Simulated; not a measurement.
Relaxation of a periodic cell of 27 atoms, Ta7O20 (host Ta2O5, host structure Pm, one Ta atom removed), to a largest force component of 0.03 eV/Å in at most 60 steps.

Computed with DFT PBE-D3(BJ), scalar-relativistic, plane waves, PAW. Settings: PAW set soft_1, cutoff 420 eV, k mesh 2x2x2, gaussian smearing 0.05 eV, spin collinear.

```xyz
27
Lattice="-6.2274 -3.8754 0.0000 6.2274 -3.8754 0.0000 -0.0001 0.0000 7.4249" Properties=species:S:1:pos:R:3
Ta -0.019 -3.902 -0.004
Ta -0.055 -3.875 3.737
Ta 3.344 -3.845 1.831
Ta 2.883 -3.865 5.500
O 0.085 -1.951 -0.010
O 0.088 -1.966 3.681
O -2.645 -5.844 1.877
O 2.758 -1.891 5.527
O 1.958 -3.879 0.423
O 5.482 -3.855 1.854
O 4.286 -3.836 4.257
O 2.059 -3.885 3.262
O 0.806 -3.810 5.564
O 4.345 -3.898 6.944
Ta -6.156 -3.923 3.772
Ta -2.846 -3.871 1.920
Ta -3.298 -3.875 5.564
O 0.031 -5.802 -0.024
O 0.057 -5.832 3.714
O -2.654 -1.969 1.821
O 2.756 -5.800 5.611
O -4.249 -3.853 0.502
O -0.798 -3.842 1.881
O -1.893 -3.867 4.244
O -4.189 -3.931 3.234
O -5.438 -3.890 5.594
O -1.870 -3.879 6.965
```

Q: Where does it end, and by what steps?

A: The run converged. Limits of this set-up: coarse k mesh, a small cell, in which the defect meets its images, a typed lattice constant that wasn't relaxed here. After 16 steps the energy has fallen by 2.408 eV; O5 moved furthest, 0.96 Å. Parted: Ta4–O9 (2.52 → 3.35 Å).

```
step  energy less start (eV)  largest force component (eV/Å)  accepted
   0                  0.0000                           2.457       yes
   1                 -1.0294                           1.365       yes
   2                 -1.4295                           0.629       yes
   3                 -1.6343                           0.908       yes
   4                 -1.8002                           1.043       yes
   5                 -2.0702                           0.472       yes
   6                 -2.1949                           1.252       yes
   7                 -2.2840                           0.486       yes
   8                 -2.2815                           0.751        no
   9                 -2.3653                           0.216       yes
  10                 -2.3723                           0.236       yes
  11                 -2.3911                           0.165       yes
  12                 -2.3991                           0.072       yes
  13                 -2.3910                           0.242        no
  14                 -2.4058                           0.053       yes
  15                 -2.4021                           0.197        no
  16                 -2.4082                           0.028       yes
```

```xyz
27
Lattice="-6.2274 -3.8754 0.0000 6.2274 -3.8754 0.0000 -0.0001 0.0000 7.4249" Properties=species:S:1:pos:R:3
Ta -0.021 -4.376 -0.048
Ta -0.066 -3.802 3.767
Ta 3.445 -3.776 1.819
Ta 2.952 -3.774 5.264
O 0.549 -2.431 0.676
O 0.115 -1.895 3.552
O -2.753 -5.724 1.888
O 2.849 -1.840 5.461
O 1.719 -4.342 0.907
O 5.408 -3.842 1.758
O 4.523 -3.779 4.269
O 2.090 -3.767 3.412
O 0.798 -3.923 5.638
O 3.490 -3.749 7.241
Ta -6.020 -3.801 3.532
Ta -2.839 -3.762 1.557
Ta -3.453 -3.769 5.769
O -0.360 -6.142 0.046
O 0.142 -5.731 3.530
O -2.594 -1.886 1.984
O 2.864 -5.728 5.445
O -4.120 -3.748 0.175
O -0.755 -3.927 1.870
O -1.788 -3.816 4.461
O -4.226 -3.781 2.877
O -5.313 -3.814 5.319
O -1.806 -3.709 7.070
```

Whether the end is a true minimum wasn't checked by a vibrational analysis.

Run time: 100 s on 4 threads of AMD EPYC 9R45 96-Core Processor (Zen 5), with other jobs on the host, peak memory 1.6 GiB.
